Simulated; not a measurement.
# BGeF (triplet): wB97M-V, B2PLYP, RPA-PBE over vertical spin and charge gaps and displaced geometries, cc-pVDZ

Aim: run BGeF (triplet) with these functionals over vertical spin and charge gaps and displaced geometries, and hold them against the top wave-function level at the same points.

Program: an electronic-structure code, Gaussian basis. Level of theory: cc-pVDZ, all electrons in the functionals, frozen cores in the correlation of double hybrids and RPA. These are calculated values, not measurements.

Plan: wB97M-V, B2PLYP, RPA-PBE, at charge 0, triplet; charge 0, singlet; charge 0, quintet; charge 1, doublet; charge 1, quartet; displaced geometry v1; displaced geometry v2.

25 further runs of the same task are left out: 2 for a known fault of the program, 11 that didn't finish, 12 set aside as unsound or not needed. Runs told in other sessions of the task aren't counted.

## 1. The geometry

The geometry is a PBE0/def2-TZVP stationary point (not a proven minimum). No spin-orbit coupling is included. The filled d shell of Ge may be among the frozen orbitals whatever the setting's name suggests.

3 atoms, charge 0, spin multiplicity 3.

Atoms are counted from 1 here; the program's logs count them from 0.

Bond lengths: F1–B2 1.280 Å, B2–Ge3 1.971 Å. Angles: F1–B2–Ge3 180.0°.

No dispersion term is added; wB97M-V holds VV10 nonlocal correlation.

The geometry shown and the zero of energy belong to the point charge 0, triplet. The yardstick, UCCSDT(Q), and other wave-function levels (R restricted, U unrestricted, valence and pair active spaces) come from earlier runs.

## 2. wB97M-V, charge 0, triplet

in.yaml reads:

```yaml
crystal:
  periodic: [false, false, false]
  atoms:
    - {symbol: F, position_ang: [0.000000, 0.000000, -1.510700]}
    - {symbol: B, position_ang: [0.000000, 0.000000, -0.230200]}
    - {symbol: Ge, position_ang: [0.000000, 0.000000, 1.740900]}
basis:
  gaussian: {orbitals: cc-pVDZ}
magnetization: {spin_polarized: true, initial_magnetization: 2}
hamiltonian: {xc: {name: wB97M-V}}
output: {forces: true, orbitals: {seedname: orbitals}}
```

Command:

```
$ dft run in.yaml --threads 1 --pin off --events-out ev --progress --plain --max-ram 2393MiB
```

The program printed, shortened:

```text
Functional definition: wB97M-V
  name "wB97M-V"
  cite "Mardirossian & Head-Gordon, J. Chem. Phys. 144, 214110 (2016) doi:10.1063/1.4952647"
  cite "Becke, J. Chem. Phys. 107, 8554 (1997) doi:10.1063/1.475007"
  cite "Vydrov & Van Voorhis, J. Chem. Phys. 133, 244103 (2010) doi:10.1063/1.3521275"
  # Of w^i u^j: cxij and so on, Table III.
[...]
  gx(w, u) = 1 - cx + cx01*u + cx10*w
  gss(w, u) = css00 + css04*u^4 + css10*w + css20*w^2 + css43*w^4*u^3
  gos(w, u) = cos00 + cos10*w + (cos20 + cos21*u)*w^2 + (cos60 + cos61*u)*w^6
[...]
      + integral(e_c_pw_mod_opposite_spin*gos(b97_w_opposite, b97_u_opposite)) + vv10(b, c)
589 factors; integrals over basis functions are off by at most 9.6e-4 eV
147 factors; integrals over basis functions are off by at most 5.6e-6 eV
[...]
mean field -59905.67959757 eV, -2201.4931196826 hartree, gradient 6.4e-5 eV, S^2 2.003545; 0 other end points of the search recorded, 0 dependent functions left out
[...]
reference -59905.67962700 eV, -2201.4931207643 hartree; 24, 22 occupied and 31, 33 virtual orbitals, 589 factors
Total energy: -59905.67962700 eV, -2201.4931207643 hartree
Atom 0 at     0.000000     0.000000    -1.510700 Å, force    -0.000000     0.000000    -0.686369 eV/Å
Atom 1 at     0.000000     0.000000    -0.230200 Å, force     0.000000     0.000000     0.565819 eV/Å
Atom 2 at     0.000000     0.000000     1.740900 Å, force    -0.000000    -0.000000     0.120550 eV/Å
Dipole moment:    -0.000000     0.000000    -0.228216 e Å
```

It took 9.5 s on 1 thread of Arm Neoverse V1, shared host.

From the report: ⟨S²⟩ of the determinant 2.004 (pure triplet: 2.00).

## 3. wB97M-V, charge 0, singlet

in.yaml: that of step 2 with these lines changed.

```diff
@@ -8,3 +8,3 @@
   gaussian: {orbitals: cc-pVDZ}
-magnetization: {spin_polarized: true, initial_magnetization: 2}
+magnetization: {spin_polarized: true, initial_magnetization: 0}
 hamiltonian: {xc: {name: wB97M-V}}
```

Same command.

The program printed, shortened:

```text
Functional definition: wB97M-V
  name "wB97M-V"
  cite "Mardirossian & Head-Gordon, J. Chem. Phys. 144, 214110 (2016) doi:10.1063/1.4952647"
  cite "Becke, J. Chem. Phys. 107, 8554 (1997) doi:10.1063/1.475007"
  cite "Vydrov & Van Voorhis, J. Chem. Phys. 133, 244103 (2010) doi:10.1063/1.3521275"
  # Of w^i u^j: cxij and so on, Table III.
[...]
  gx(w, u) = 1 - cx + cx01*u + cx10*w
  gss(w, u) = css00 + css04*u^4 + css10*w + css20*w^2 + css43*w^4*u^3
  gos(w, u) = cos00 + cos10*w + (cos20 + cos21*u)*w^2 + (cos60 + cos61*u)*w^6
[...]
      + integral(e_c_pw_mod_opposite_spin*gos(b97_w_opposite, b97_u_opposite)) + vv10(b, c)
589 factors; integrals over basis functions are off by at most 9.6e-4 eV
147 factors; integrals over basis functions are off by at most 5.6e-6 eV
[...]
mean field -59905.42741562 eV, -2201.4838521671 hartree, gradient 2.0e-5 eV, S^2 1.003058; 5 other end points of the search recorded, 0 dependent functions left out
[...]
reference -59905.42744545 eV, -2201.4838532631 hartree; 23, 23 occupied and 32, 32 virtual orbitals, 589 factors
Total energy: -59905.42744545 eV, -2201.4838532631 hartree
Atom 0 at     0.000000     0.000000    -1.510700 Å, force    -0.000000     0.000000    -0.650260 eV/Å
Atom 1 at     0.000000     0.000000    -0.230200 Å, force     0.000000     0.000000     0.455996 eV/Å
Atom 2 at     0.000000     0.000000     1.740900 Å, force    -0.000000    -0.000000     0.194263 eV/Å
Dipole moment:    -0.000000     0.000000    -0.230435 e Å
```

Wall time 22 s (1 thread of Arm Neoverse V1, shared host).

From the report: ⟨S²⟩ of the determinant 1.003 (pure singlet: 0.00). The determinant of wB97M-V (⟨S²⟩ 1.00) is far from a pure spin state, so its energy mixes those of several spin states; that is harmless only where they are near-degenerate.

From charge 0, triplet: +252.2 meV.

## 4. wB97M-V, charge 0, quintet

in.yaml: that of step 3 with these lines changed.

```diff
@@ -8,3 +8,3 @@
   gaussian: {orbitals: cc-pVDZ}
-magnetization: {spin_polarized: true, initial_magnetization: 0}
+magnetization: {spin_polarized: true, initial_magnetization: 4}
 hamiltonian: {xc: {name: wB97M-V}}
```

The command is unchanged.

The program printed, shortened:

```text
Functional definition: wB97M-V
  name "wB97M-V"
  cite "Mardirossian & Head-Gordon, J. Chem. Phys. 144, 214110 (2016) doi:10.1063/1.4952647"
  cite "Becke, J. Chem. Phys. 107, 8554 (1997) doi:10.1063/1.475007"
  cite "Vydrov & Van Voorhis, J. Chem. Phys. 133, 244103 (2010) doi:10.1063/1.3521275"
  # Of w^i u^j: cxij and so on, Table III.
[...]
  gx(w, u) = 1 - cx + cx01*u + cx10*w
  gss(w, u) = css00 + css04*u^4 + css10*w + css20*w^2 + css43*w^4*u^3
  gos(w, u) = cos00 + cos10*w + (cos20 + cos21*u)*w^2 + (cos60 + cos61*u)*w^6
[...]
      + integral(e_c_pw_mod_opposite_spin*gos(b97_w_opposite, b97_u_opposite)) + vv10(b, c)
589 factors; integrals over basis functions are off by at most 9.6e-4 eV
147 factors; integrals over basis functions are off by at most 5.6e-6 eV
[...]
mean field -59900.79267112 eV, -2201.3135284483 hartree, gradient 2.6e-5 eV, S^2 6.004064; 1 other end points of the search recorded, 0 dependent functions left out
[...]
reference -59900.79270012 eV, -2201.3135295137 hartree; 25, 21 occupied and 30, 34 virtual orbitals, 589 factors
Total energy: -59900.79270012 eV, -2201.3135295137 hartree
Atom 0 at     0.000000     0.000000    -1.510700 Å, force     0.000000    -0.000000    -2.615606 eV/Å
Atom 1 at     0.000000     0.000000    -0.230200 Å, force    -0.000000     0.000000     1.680305 eV/Å
Atom 2 at     0.000000     0.000000     1.740900 Å, force     0.000000    -0.000000     0.935301 eV/Å
Dipole moment:    -0.000000     0.000000     0.234082 e Å
```

Run time: 13 s. Hardware: 1 thread of Arm Neoverse V1, shared host.

From the report: ⟨S²⟩ of the determinant 6.004 (pure quintet: 6.00).

From charge 0, triplet: +4886.9 meV.

## 5. wB97M-V, charge 1, doublet

in.yaml: that of step 4 with these lines changed.

```diff
@@ -8,3 +8,4 @@
   gaussian: {orbitals: cc-pVDZ}
-magnetization: {spin_polarized: true, initial_magnetization: 4}
+total_charge: 1
+magnetization: {spin_polarized: true, initial_magnetization: 1}
 hamiltonian: {xc: {name: wB97M-V}}
```

Same command.

The program printed, shortened:

```text
Functional definition: wB97M-V
  name "wB97M-V"
  cite "Mardirossian & Head-Gordon, J. Chem. Phys. 144, 214110 (2016) doi:10.1063/1.4952647"
  cite "Becke, J. Chem. Phys. 107, 8554 (1997) doi:10.1063/1.475007"
  cite "Vydrov & Van Voorhis, J. Chem. Phys. 133, 244103 (2010) doi:10.1063/1.3521275"
  # Of w^i u^j: cxij and so on, Table III.
[...]
  gx(w, u) = 1 - cx + cx01*u + cx10*w
  gss(w, u) = css00 + css04*u^4 + css10*w + css20*w^2 + css43*w^4*u^3
  gos(w, u) = cos00 + cos10*w + (cos20 + cos21*u)*w^2 + (cos60 + cos61*u)*w^6
[...]
      + integral(e_c_pw_mod_opposite_spin*gos(b97_w_opposite, b97_u_opposite)) + vv10(b, c)
589 factors; integrals over basis functions are off by at most 9.6e-4 eV
147 factors; integrals over basis functions are off by at most 5.6e-6 eV
[...]
mean field -59897.57806653 eV, -2201.1953939082 hartree, gradient 7.6e-5 eV, S^2 0.751822; 1 other end points of the search recorded, 0 dependent functions left out
[...]
reference -59897.57809823 eV, -2201.1953950735 hartree; 23, 22 occupied and 32, 33 virtual orbitals, 589 factors
Total energy: -59897.57809823 eV, -2201.1953950735 hartree
Atom 0 at     0.000000     0.000000    -1.510700 Å, force    -0.000000     0.000000     1.529852 eV/Å
Atom 1 at     0.000000     0.000000    -0.230200 Å, force     0.000000     0.000000    -4.072597 eV/Å
Atom 2 at     0.000000     0.000000     1.740900 Å, force    -0.000000    -0.000000     2.542746 eV/Å
Dipole moment:    -0.000000     0.000000    -0.087511 e Å
```

Wall time 11 s (1 thread of Arm Neoverse V1, shared host).

From the report: ⟨S²⟩ of the determinant 0.752 (pure doublet: 0.75).

From charge 0, triplet: +8101.5 meV.

## 6. wB97M-V, charge 1, quartet

in.yaml: that of step 5 with these lines changed.

```diff
@@ -9,3 +9,3 @@
 total_charge: 1
-magnetization: {spin_polarized: true, initial_magnetization: 1}
+magnetization: {spin_polarized: true, initial_magnetization: 3}
 hamiltonian: {xc: {name: wB97M-V}}
```

The command is unchanged.

The program printed, shortened:

```text
Functional definition: wB97M-V
  name "wB97M-V"
  cite "Mardirossian & Head-Gordon, J. Chem. Phys. 144, 214110 (2016) doi:10.1063/1.4952647"
  cite "Becke, J. Chem. Phys. 107, 8554 (1997) doi:10.1063/1.475007"
  cite "Vydrov & Van Voorhis, J. Chem. Phys. 133, 244103 (2010) doi:10.1063/1.3521275"
  # Of w^i u^j: cxij and so on, Table III.
[...]
  gx(w, u) = 1 - cx + cx01*u + cx10*w
  gss(w, u) = css00 + css04*u^4 + css10*w + css20*w^2 + css43*w^4*u^3
  gos(w, u) = cos00 + cos10*w + (cos20 + cos21*u)*w^2 + (cos60 + cos61*u)*w^6
[...]
      + integral(e_c_pw_mod_opposite_spin*gos(b97_w_opposite, b97_u_opposite)) + vv10(b, c)
589 factors; integrals over basis functions are off by at most 9.6e-4 eV
147 factors; integrals over basis functions are off by at most 5.6e-6 eV
[...]
mean field -59895.64355549 eV, -2201.1243019390 hartree, gradient 1.6e-5 eV, S^2 3.752093; 0 other end points of the search recorded, 0 dependent functions left out
[...]
reference -59895.64358544 eV, -2201.1243030395 hartree; 24, 21 occupied and 31, 34 virtual orbitals, 589 factors
Total energy: -59895.64358544 eV, -2201.1243030395 hartree
Atom 0 at     0.000000     0.000000    -1.510700 Å, force    -0.000000     0.000000     1.144241 eV/Å
Atom 1 at     0.000000     0.000000    -0.230200 Å, force     0.000000    -0.000000     0.033296 eV/Å
Atom 2 at     0.000000     0.000000     1.740900 Å, force    -0.000000    -0.000000    -1.177537 eV/Å
Dipole moment:    -0.000000     0.000000     0.141589 e Å
```

Run time: 10 s. Hardware: 1 thread of Arm Neoverse V1, shared host.

From the report: ⟨S²⟩ of the determinant 3.752 (pure quartet: 3.75).

From charge 0, triplet: +10036.0 meV.

## 7. wB97M-V, displaced geometry v1

in.yaml reads:

```yaml
crystal:
  periodic: [false, false, false]
  atoms:
    - {symbol: F, position_ang: [-0.015433, -0.009008, -1.489060]}
    - {symbol: B, position_ang: [-0.016266, -0.025151, -0.219713]}
    - {symbol: Ge, position_ang: [0.031698, 0.034159, 1.708773]}
basis:
  gaussian: {orbitals: cc-pVDZ}
magnetization: {spin_polarized: true, initial_magnetization: 2}
hamiltonian: {xc: {name: wB97M-V}}
output: {orbitals: {seedname: orbitals}}
```

Launched as before.

The program printed, shortened:

```text
Functional definition: wB97M-V
  name "wB97M-V"
  cite "Mardirossian & Head-Gordon, J. Chem. Phys. 144, 214110 (2016) doi:10.1063/1.4952647"
  cite "Becke, J. Chem. Phys. 107, 8554 (1997) doi:10.1063/1.475007"
  cite "Vydrov & Van Voorhis, J. Chem. Phys. 133, 244103 (2010) doi:10.1063/1.3521275"
  # Of w^i u^j: cxij and so on, Table III.
[...]
  gx(w, u) = 1 - cx + cx01*u + cx10*w
  gss(w, u) = css00 + css04*u^4 + css10*w + css20*w^2 + css43*w^4*u^3
  gos(w, u) = cos00 + cos10*w + (cos20 + cos21*u)*w^2 + (cos60 + cos61*u)*w^6
[...]
      + integral(e_c_pw_mod_opposite_spin*gos(b97_w_opposite, b97_u_opposite)) + vv10(b, c)
589 factors; integrals over basis functions are off by at most 1.0e-3 eV
147 factors; integrals over basis functions are off by at most 5.1e-6 eV
[...]
mean field -59905.64682723 eV, -2201.4919153950 hartree, gradient 3.1e-5 eV, S^2 2.003549; 0 other end points of the search recorded, 0 dependent functions left out
reference -59905.64685664 eV, -2201.4919164757 hartree; 24, 22 occupied and 31, 33 virtual orbitals, 589 factors
Total energy: -59905.64685664 eV, -2201.4919164757 hartree
```

Run time: 8.5 s. Hardware: 1 thread of Arm Neoverse V1, shared host.

From the report: ⟨S²⟩ of the determinant 2.004 (pure triplet: 2.00).

From charge 0, triplet: +32.8 meV.

## 8. wB97M-V, displaced geometry v2

in.yaml reads:

```yaml
crystal:
  periodic: [false, false, false]
  atoms:
    - {symbol: F, position_ang: [0.084376, 0.005225, -1.515702]}
    - {symbol: B, position_ang: [-0.080498, 0.013599, -0.223609]}
    - {symbol: Ge, position_ang: [-0.003878, -0.018825, 1.739311]}
basis:
  gaussian: {orbitals: cc-pVDZ}
magnetization: {spin_polarized: true, initial_magnetization: 2}
hamiltonian: {xc: {name: wB97M-V}}
output: {orbitals: {seedname: orbitals}}
```

The command is unchanged.

The program printed, shortened:

```text
Functional definition: wB97M-V
  name "wB97M-V"
  cite "Mardirossian & Head-Gordon, J. Chem. Phys. 144, 214110 (2016) doi:10.1063/1.4952647"
  cite "Becke, J. Chem. Phys. 107, 8554 (1997) doi:10.1063/1.475007"
  cite "Vydrov & Van Voorhis, J. Chem. Phys. 133, 244103 (2010) doi:10.1063/1.3521275"
  # Of w^i u^j: cxij and so on, Table III.
[...]
  gx(w, u) = 1 - cx + cx01*u + cx10*w
  gss(w, u) = css00 + css04*u^4 + css10*w + css20*w^2 + css43*w^4*u^3
  gos(w, u) = cos00 + cos10*w + (cos20 + cos21*u)*w^2 + (cos60 + cos61*u)*w^6
[...]
      + integral(e_c_pw_mod_opposite_spin*gos(b97_w_opposite, b97_u_opposite)) + vv10(b, c)
589 factors; integrals over basis functions are off by at most 9.6e-4 eV
147 factors; integrals over basis functions are off by at most 5.3e-6 eV
[...]
mean field -59905.65999420 eV, -2201.4923992723 hartree, gradient 4.5e-5 eV, S^2 2.003806; 0 other end points of the search recorded, 0 dependent functions left out
reference -59905.66002341 eV, -2201.4924003454 hartree; 24, 22 occupied and 31, 33 virtual orbitals, 589 factors
Total energy: -59905.66002341 eV, -2201.4924003454 hartree
```

Wall time 9.5 s (1 thread of Arm Neoverse V1, shared host).

From the report: ⟨S²⟩ of the determinant 2.004 (pure triplet: 2.00).

From charge 0, triplet: +19.6 meV.

## 9. B2PLYP, charge 0, triplet

in.yaml reads:

```yaml
crystal:
  periodic: [false, false, false]
  atoms:
    - {symbol: F, position_ang: [0.000000, 0.000000, -1.510700]}
    - {symbol: B, position_ang: [0.000000, 0.000000, -0.230200]}
    - {symbol: Ge, position_ang: [0.000000, 0.000000, 1.740900]}
basis:
  gaussian: {orbitals: cc-pVDZ}
magnetization: {spin_polarized: true, initial_magnetization: 2}
hamiltonian: {xc: {name: B2PLYP}}
correlation: {electrons: outside_noble_gas}
```

Launched as before.

The program printed, shortened:

```text
Functional definition: B2PLYP
  name "B2PLYP"
  cite "Grimme, J. Chem. Phys. 124, 034108 (2006) doi:10.1063/1.2148954"
  cite "Becke, Phys. Rev. A 38, 3098 (1988) doi:10.1103/PhysRevA.38.3098"
  cite "Lee, Yang & Parr, Phys. Rev. B 37, 785 (1988) doi:10.1103/PhysRevB.37.785"
[...]
589 factors; integrals over basis functions are off by at most 9.6e-4 eV
[...]
mean field -59892.74284664 eV, -2201.0177028550 hartree, gradient 3.3e-6 eV, S^2 2.007418; 0 other end points of the search recorded, 0 dependent functions left out
16 core orbitals not correlated, not the lowest: weight in the atoms' cores, before any rotation towards them, 0.999 or more for the frozen orbitals, at most 0.001 for the correlated occupied ones
reference -59892.74296238 eV, -2201.0177071081 hartree; 8, 6 occupied and 31, 33 virtual orbitals, 589 factors
second order -10.41429676 eV of doubles, -0.00000000 eV of singles
Total energy: -59895.55482250 eV, -2201.1210410617 hartree
```

It took 2.4 s on 1 thread of Arm Neoverse V1, shared host.

From the report: ⟨S²⟩ of the determinant 2.007 (pure triplet: 2.00).

## 10. B2PLYP, charge 0, singlet

in.yaml: that of step 9 with these lines changed.

```diff
@@ -8,3 +8,3 @@
   gaussian: {orbitals: cc-pVDZ}
-magnetization: {spin_polarized: true, initial_magnetization: 2}
+magnetization: {spin_polarized: true, initial_magnetization: 0}
 hamiltonian: {xc: {name: B2PLYP}}
```

Launched as before.

The program printed, shortened:

```text
Functional definition: B2PLYP
  name "B2PLYP"
  cite "Grimme, J. Chem. Phys. 124, 034108 (2006) doi:10.1063/1.2148954"
  cite "Becke, Phys. Rev. A 38, 3098 (1988) doi:10.1103/PhysRevA.38.3098"
  cite "Lee, Yang & Parr, Phys. Rev. B 37, 785 (1988) doi:10.1103/PhysRevB.37.785"
[...]
589 factors; integrals over basis functions are off by at most 9.6e-4 eV
[...]
mean field -59892.52484754 eV, -2201.0096915357 hartree, gradient 1.9e-6 eV, S^2 1.006297; 7 other end points of the search recorded, 0 dependent functions left out
16 core orbitals not correlated, not the lowest: weight in the atoms' cores, before any rotation towards them, 0.999 or more for the frozen orbitals, at most 0.000 for the correlated occupied ones
reference -59892.52496243 eV, -2201.0096957578 hartree; 7, 7 occupied and 32, 32 virtual orbitals, 589 factors
second order -10.46023037 eV of doubles, -0.00000000 eV of singles
Total energy: -59895.34922463 eV, -2201.1134854792 hartree
```

Wall time 9 s (1 thread of Arm Neoverse V1, shared host).

From the report: ⟨S²⟩ of the determinant 1.006 (pure singlet: 0.00). The determinant of B2PLYP (⟨S²⟩ 1.01) is far from a pure spin state, so its energy mixes those of several spin states; that is harmless only where they are near-degenerate.

From charge 0, triplet: +205.6 meV.

## 11. B2PLYP, charge 0, quintet

in.yaml: that of step 10 with these lines changed.

```diff
@@ -8,3 +8,3 @@
   gaussian: {orbitals: cc-pVDZ}
-magnetization: {spin_polarized: true, initial_magnetization: 0}
+magnetization: {spin_polarized: true, initial_magnetization: 4}
 hamiltonian: {xc: {name: B2PLYP}}
```

Launched as before.

The program printed, shortened:

```text
Functional definition: B2PLYP
  name "B2PLYP"
  cite "Grimme, J. Chem. Phys. 124, 034108 (2006) doi:10.1063/1.2148954"
  cite "Becke, Phys. Rev. A 38, 3098 (1988) doi:10.1103/PhysRevA.38.3098"
  cite "Lee, Yang & Parr, Phys. Rev. B 37, 785 (1988) doi:10.1103/PhysRevB.37.785"
[...]
589 factors; integrals over basis functions are off by at most 9.6e-4 eV
[...]
mean field -59888.25173347 eV, -2200.8526574899 hartree, gradient 2.8e-6 eV, S^2 6.008639; 1 other end points of the search recorded, 0 dependent functions left out
16 core orbitals not correlated: weight in the atoms' cores, before any rotation towards them, 0.999 or more for the frozen orbitals, at most 0.000 for the correlated occupied ones
reference -59888.25185165 eV, -2200.8526618330 hartree; 9, 5 occupied and 30, 34 virtual orbitals, 589 factors
second order -9.42050323 eV of doubles, -0.00000000 eV of singles
Total energy: -59890.79538752 eV, -2200.9461350523 hartree
```

Run time: 4.7 s. Hardware: 1 thread of Arm Neoverse V1, shared host.

From the report: ⟨S²⟩ of the determinant 6.009 (pure quintet: 6.00).

From charge 0, triplet: +4759.4 meV.

## 12. B2PLYP, charge 1, doublet

in.yaml: that of step 11 with these lines changed.

```diff
@@ -8,3 +8,4 @@
   gaussian: {orbitals: cc-pVDZ}
-magnetization: {spin_polarized: true, initial_magnetization: 4}
+total_charge: 1
+magnetization: {spin_polarized: true, initial_magnetization: 1}
 hamiltonian: {xc: {name: B2PLYP}}
```

Launched as before.

The program printed, shortened:

```text
Functional definition: B2PLYP
  name "B2PLYP"
  cite "Grimme, J. Chem. Phys. 124, 034108 (2006) doi:10.1063/1.2148954"
  cite "Becke, Phys. Rev. A 38, 3098 (1988) doi:10.1103/PhysRevA.38.3098"
  cite "Lee, Yang & Parr, Phys. Rev. B 37, 785 (1988) doi:10.1103/PhysRevB.37.785"
[...]
589 factors; integrals over basis functions are off by at most 9.6e-4 eV
[...]
mean field -59884.75341972 eV, -2200.7240968309 hartree, gradient 1.8e-6 eV, S^2 0.753602; 3 other end points of the search recorded, 0 dependent functions left out
16 core orbitals not correlated, not the lowest: weight in the atoms' cores, before any rotation towards them, 0.936 or more for the frozen orbitals, at most 0.064 for the correlated occupied ones
reference -59884.75353408 eV, -2200.7241010336 hartree; 7, 6 occupied and 32, 33 virtual orbitals, 589 factors
second order -10.02194555 eV of doubles, -0.00000000 eV of singles
Total energy: -59887.45945938 eV, -2200.8235419541 hartree
```

Wall time 5 s (1 thread of Arm Neoverse V1, shared host).

From the report: ⟨S²⟩ of the determinant 0.754 (pure doublet: 0.75).

From charge 0, triplet: +8095.4 meV.

(Continued in part 2 of 2.)
